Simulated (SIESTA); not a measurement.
The system is NbAu2.

```
CELL_PARAMETERS angstrom
4.61000 0.00000 0.00000
-2.30500 3.99238 0.00000
0.00000 0.00000 2.72000
ATOMIC_POSITIONS crystal
Au 0.66667 0.33333 0.50000
Au 0.33333 0.66667 0.50000
Nb 0.00000 0.00000 0.00000
```

Base run:

| Quantity | Value |
| --- | --- |
| Program | SIESTA 5.4.2 |
| Functional | PBEsol |
| Potentials or basis | PseudoDojo 0.4 standard (PBEsol files) |
| Basis | DZP (energy shift 0.003 Ry; two zetas on semicore shells) |
| Grid cutoff | 800 Ry |
| Energy shift | 0.003 Ry |
| k mesh | 5 × 5 × 8 |
| Occupations | fermi-dirac, width 0.05 eV |
| Spin | no spin polarisation |

Its results: band gap on the k mesh none (metal or under the smearing width); pressure 2.3 GPa.

Problem. The run is repeated on the same cell with these changes: potentials or basis from PseudoDojo 0.4 standard (PBEsol files) to PseudoDojo 0.4 standard (PBEsol files, fully relativistic); spin from no spin polarisation to non-collinear spin, zero start, spin-orbit coupling. What comes out?

Solution. Band gap on the k mesh none (metal or under the smearing width); pressure -1.9 GPa; net moment 0.00 μB per cell.

Caveats: short orbitals over semicore shells can move pressures by several GPa; the basis of atomic orbitals isn't converged, which shifts pressures, moduli and gaps; spin-orbit coupling is left out, which moves the levels of the heavy elements (some runs).

Wall-clock times with 3 atoms in the input: PBEsol band structure, 74 s; PBEsol band structure with spin-orbit coupling, 4 min. They ran on one thread of Arm Neoverse V2. Launch command: `siesta < NbAu2.fdf > NbAu2.out 2>&1`. Each time covers all that its run computed. The hosts were shared with other jobs, which can slow a run.
